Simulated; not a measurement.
# ZrOs: stress in a strained cell

Aim: deform ZrOs (zz strain of -1 %) and compute stress, forces and field gradients with LAPW, PAW and all-electron datasets made for the crystal.

Method: DFT LDA, scalar-relativistic.

## (1) The system as given

It takes space group Pm-3m (No. 221, cubic). Conventional cell: a = 3.263 Å, b = 3.263 Å, c = 3.263 Å, α = 90.00°, β = 90.00°, γ = 90.00°. Zr (site symmetry m-3m) is surrounded by 8 Os at 2.83 Å. Os (site symmetry m-3m) is surrounded by 8 Zr at 2.83 Å.

Structure file:

```
Zr Os
1.0
     3.26300    0.00000    0.00000
     0.00000    3.26300    0.00000
     0.00000    0.00000    3.26300
Zr Os
1 1
Direct
  0.50000 0.50000 0.50000
  0.00000 0.00000 0.00000
```

Atoms are numbered in the order of the input: Zr1, Os2.

## (2) After the deformation

Space group Pm-3m before, P4/mmm after.

## (3) Full-potential LAPW

File input.yaml:

```yaml
crystal:
  lattice:
    - [3.263, 0.0, 0.0]
    - [0.0, 3.263, 0.0]
    - [0.0, 0.0, 3.23037]
  atoms:
    - { symbol: Zr, position: [0.5, 0.5, 0.5] }
    - { symbol: Os, position: [0.0, 0.0, 0.0] }
kpoints:
  mp_grid: { grid: [13, 13, 13] }
  band_path:
    path:
      - [0.0, 0.0, 0.0]
      - [0.0, 0.5, 0.0]
      - [0.5, 0.5, 0.0]
      - [0.0, 0.0, 0.0]
      - [0.0, 0.0, 0.5]
      - [0.0, 0.5, 0.5]
      - [0.5, 0.5, 0.5]
      - [0.0, 0.0, 0.5]
      - [0.0, 0.5, 0.0]
    npoints: 5
scf:
  occupations: { method: fermi_dirac, width: 0.03 }
hamiltonian:
  xc: lda
  pseudopotentials: { kind: all_electron, lapw: { basis_error: 0.00025 } }
output:
  forces: true
  stress: true
  eigenvalues: true
```

On the command line:

```sh
$ dft run input.yaml --threads 1 --pin off --max-ram 3072MiB --backend cpu --events-out ev --progress --plain --runs-dir out
```

What it wrote (excerpt; [...] marks lines left out):

```text
LAPW: plane waves up to 8.451 Å⁻¹, error target 2.5e-4 eV per atom; small_component_spin mean_spin; Zr in spheres of 1.351 Å, 30 of its electrons in bands, Dirac shells []; Os in spheres of 1.465 Å, 40 of its electrons in bands, Dirac shells []
[...]
Pseudopotentials: kind: all_electron
Pseudopotential: Zr, LAPW, valence charge 30, Koelling and Harmon's equation, gaussian nucleus
Pseudopotential: Os, LAPW, valence charge 40, Koelling and Harmon's equation, gaussian nucleus
Functional definition: SPW92
[...]
Crystal: 2 atoms, lattice volume = 34.394 Å³
Basis set: ecut = 272.1117884924943 eV, 365 PW (Γ), exchange–correlation at level 2
Bands: 42, of which v1, the nominal top of the filled ones, is band 35 counted from 1 (34 counted from 0)
Symmetry: 16 space group operations
Space group: P4/mmm (ITA 123), of the structure as read, at distance tolerance 3.3e-5 Å
k-points: 196 of 2197
[...]
SCF iter   1: F=—  HF=-566982.245927 eV  |F-HF|=—  |Δ(HF+E_count)|=         —  Δρ=2.80e-2  dr2=3.61e-1  ethr=5.15e-4  ⟨swp⟩=2.5  Hψ=50413  notcnv=0
[...]
the basis was enlarged: its passes take 2.1 MiB over the memory plan, 1 of 1 planned eigensolver slots
[...]
SCF iter  10: F=-566981.964127 eV  HF=-566981.964127 eV  |F-HF|=9.66e-9  |Δ(HF+E_count)|=   1.62e-8  Δρ=8.49e-6  dr2=2.58e-8  ethr=6.70e-10  ⟨swp⟩=2.0  Hψ=24699  notcnv=0
[...]
NSCF: frozen V_eff on 41 k-points
SCF converged after 10 iterations
Free energy (F): -566981.964127 eV
[...]
E sigma→0 (E₀):  -566981.963047 eV
Entropy (-TS):   -0.002160 eV (-1.080 meV/atom)
Fermi energy:    23.733909 eV
[...]
--- Forces (eV/Å), atoms counted from 1 ---
  atom   1  Zr    -0.00000000     0.00000000     0.00000000
  atom   2  Os    -0.00000000     0.00000000     0.00000000
[...]
--- Stress (GPa, compression-positive) ---
       -6.018888       0.000000       0.000000
        0.000000      -6.018888       0.000000
        0.000000       0.000000      -4.026485
  P = ⅓ Tr σ = -5.3548 GPa (-53.548 kbar)
--- Band table (eV; the first three rows and the last of 196) ---
[...]
```

It took 1.8 min on 1 thread of Arm Neoverse V1, shared host; peak memory 0.96 GiB.

This run gives: pressure -5.35 GPa; no gap.

## (4) Frozen-core PAW

File input.yaml:

```yaml
crystal:
  lattice:
    - [3.263, 0.0, 0.0]
    - [0.0, 3.263, 0.0]
    - [0.0, 0.0, 3.23037]
  atoms:
    - { symbol: Zr, position: [0.5, 0.5, 0.5] }
    - { symbol: Os, position: [0.0, 0.0, 0.0] }
kpoints:
  mp_grid: { grid: [13, 13, 13] }
scf:
  occupations: { method: fermi_dirac, width: 0.03 }
hamiltonian:
  xc: lda
  pseudopotentials: { kind: paw }
output:
  forces: true
  stress: true
  eigenvalues: true
  efg: { contact_densities: true }
```

On the command line:

```sh
$ dft run input.yaml --threads 1 --pin off --max-ram 3072MiB --backend cpu --events-out ev --progress --plain --runs-dir out
```

What it wrote (excerpt; [...] marks lines left out):

```text
Zr, Os: output.efg is read without spin–orbit coupling, which moves field gradients at and beside such atoms by some per cent and up to a factor of two; PAW files take it under magnetization.noncollinear and magnetization.spin_orbit
[...]
Pseudopotentials: kind: paw
Pseudopotential: Zr, paw, valence charge 12, recommended cutoff 420 eV (normal)
Pseudopotential: Os, paw, valence charge 16, recommended cutoff 420 eV (normal)
[... 1 set-up line as earlier in the session ...]
[...]
Crystal: 2 atoms, lattice volume = 34.394 Å³
Basis set: ecut = 420 eV, 691 PW (Γ)
Bands: 18, of which v1, the nominal top of the filled ones, is band 14 counted from 1 (13 counted from 0)
[... 2 set-up lines as earlier in the session ...]
k-points: 196 of 2197
[...]
  atom   1  Zr     0.00000000     0.00000000     0.00000000
  atom   2  Os    -0.00000000     0.00000000     0.00000000
[...]
--- Stress (GPa, compression-positive) ---
       -6.040559       0.000000       0.000000
        0.000000      -6.040559       0.000000
        0.000000       0.000000      -4.045182
  P = ⅓ Tr σ = -5.3754 GPa (-53.754 kbar)
--- PAW observables at the nuclei: V_zz in 10²¹ V/m², potentials from the cell's mean, atoms counted from 1 ---
  atom   1  Zr V_zz =    +0.148935   η = 0.0000   by run symmetry: allowed
            electrostatic potential = -5937.061642 V   contact ρ = 488389.630421 e/Å³
  atom   2  Os V_zz =    -2.059499   η = 0.0000   by run symmetry: allowed
            electrostatic potential = -15461.949647 V   contact ρ = 10272543.569833 e/Å³
--- Band table (eV; the first three rows and the last of 196) ---
  k-point 0: bands = ["-66.1626", "-28.8002", "-25.5281", "-25.5281", "-25.5155", "-6.7117", "-6.7117", "-6.6944", "11.7776", "14.5101", "14.5308", "18.1177", "18.2163", "18.2163", "21.8428", "21.9938", "25.0415", "25.0415"]
[...]
```

Wall time 7.8 s (1 thread of Arm Neoverse V1, shared host); peak memory 0.45 GiB.

Read from it: pressure -5.38 GPa; no gap; Vzz Zr1 0.15 (η = 0.00), Os2 -2.06 (η = 0.00) (10²¹ V/m²).

## (5) Datasets made for this crystal

Changes to input.yaml since step 4:

```diff
@@ -14,3 +14,3 @@
   xc: lda
-  pseudopotentials: { kind: paw }
+  pseudopotentials: { kind: all_electron, datasets: crystal }
 output:
```

On the command line:

```sh
$ dft run input.yaml --threads 1 --pin off --max-ram 3072MiB --backend cpu --events-out ev --progress --plain --runs-dir out
```

What it wrote (excerpt; [...] marks lines left out):

```text
[...]
band count auto-derived: 28 (N_el = 42.0; filled up to band 21; 26 by the electrons, moments and atoms)
Zr, Os: output.efg is read without spin–orbit coupling, which moves field gradients at and beside such atoms by some per cent and up to a factor of two; PAW files take it under magnetization.noncollinear and magnetization.spin_orbit
[...]
[... 1 set-up line as earlier in the session ...]
Pseudopotential: Zr, paw, valence charge 12, recommended cutoff 460 eV (normal), Koelling and Harmon's equation, gaussian nucleus
Pseudopotential: Os, paw, valence charge 30, recommended cutoff 460 eV (normal), Koelling and Harmon's equation, gaussian nucleus
[... 1 set-up line as earlier in the session ...]
[...]
Crystal: 2 atoms, lattice volume = 34.394 Å³
Basis set: ecut = 460 eV, 751 PW (Γ)
Bands: 28, of which v1, the nominal top of the filled ones, is band 21 counted from 1 (20 counted from 0)
[...]
Fermi energy:    23.733928 eV
[...]
  The terms above E_closure are by the made datasets' own strengths, without shells solved beside the bands.
--- Forces (eV/Å), atoms counted from 1 ---
  atom   1  Zr     0.00000000     0.00000000     0.00000000
  atom   2  Os    -0.00000000    -0.00000000     0.00000000
[...]
--- Stress (GPa, compression-positive) ---
       -6.016536       0.000000       0.000000
        0.000000      -6.016536       0.000000
        0.000000       0.000000      -4.024088
  P = ⅓ Tr σ = -5.3524 GPa (-53.524 kbar)
--- PAW observables at the nuclei: V_zz in 10²¹ V/m², potentials from the cell's mean, atoms counted from 1 ---
  atom   1  Zr V_zz =    +0.151041   η = 0.0000   by run symmetry: allowed
            electrostatic potential = -5932.920817 V   contact ρ = 488446.484902 e/Å³
  atom   2  Os V_zz =    -2.084825   η = 0.0000   by run symmetry: allowed
            electrostatic potential = -15455.683817 V   contact ρ = 10266698.211250 e/Å³
--- Band table (eV; the first three rows and the last of 196) ---
[... band rows left out ...]
[...]
```

Run time: 57 s. Hardware: 1 thread of Arm Neoverse V1, shared host; peak memory 1.2 GiB.

Result: pressure -5.35 GPa; no gap; Vzz Zr1 0.15 (η = 0.00), Os2 -2.08 (η = 0.00) (10²¹ V/m²).

## (6) Stress and forces compared

Stress (GPa, compression positive):

```csv
method,xx,yy,zz,yz,xz,xy
LAPW,-6.02,-6.02,-4.03,0.00,0.00,0.00
PAW,-6.04,-6.04,-4.05,0.00,0.00,0.00
crystal datasets,-6.02,-6.02,-4.02,0.00,0.00,0.00
```

```
          method  pressure (GPa)  Vzz Zr1 (10²¹ V/m²)  Vzz Os2 (10²¹ V/m²)  SCF cycles, all passes
            LAPW           -5.35                    –                    –                      10
             PAW           -5.38                 0.15                -2.06                       6
crystal datasets           -5.35                 0.15                -2.08                      11
```

## (7) What came out

| quantity | value |
| --- | --- |
| pressure | LAPW -5.35, PAW -5.38, crystal datasets -5.35 GPa |
| largest shear or deviatoric stress (LAPW) | 1.33 GPa |

The largest part of the stress beyond the pressure is 1.33 GPa in size, in the zz component; the atoms are carried along and not relaxed. No run of the undeformed cell stands beside it, so the pressure holds what the given cell had before the change. PAW: stress within 0.02 GPa of LAPW. Crystal datasets: stress within 0.01 GPa of LAPW. Spin-orbit coupling is left out, though the cell holds Os; in elements this heavy it can shift bands and gaps by tenths of an eV.
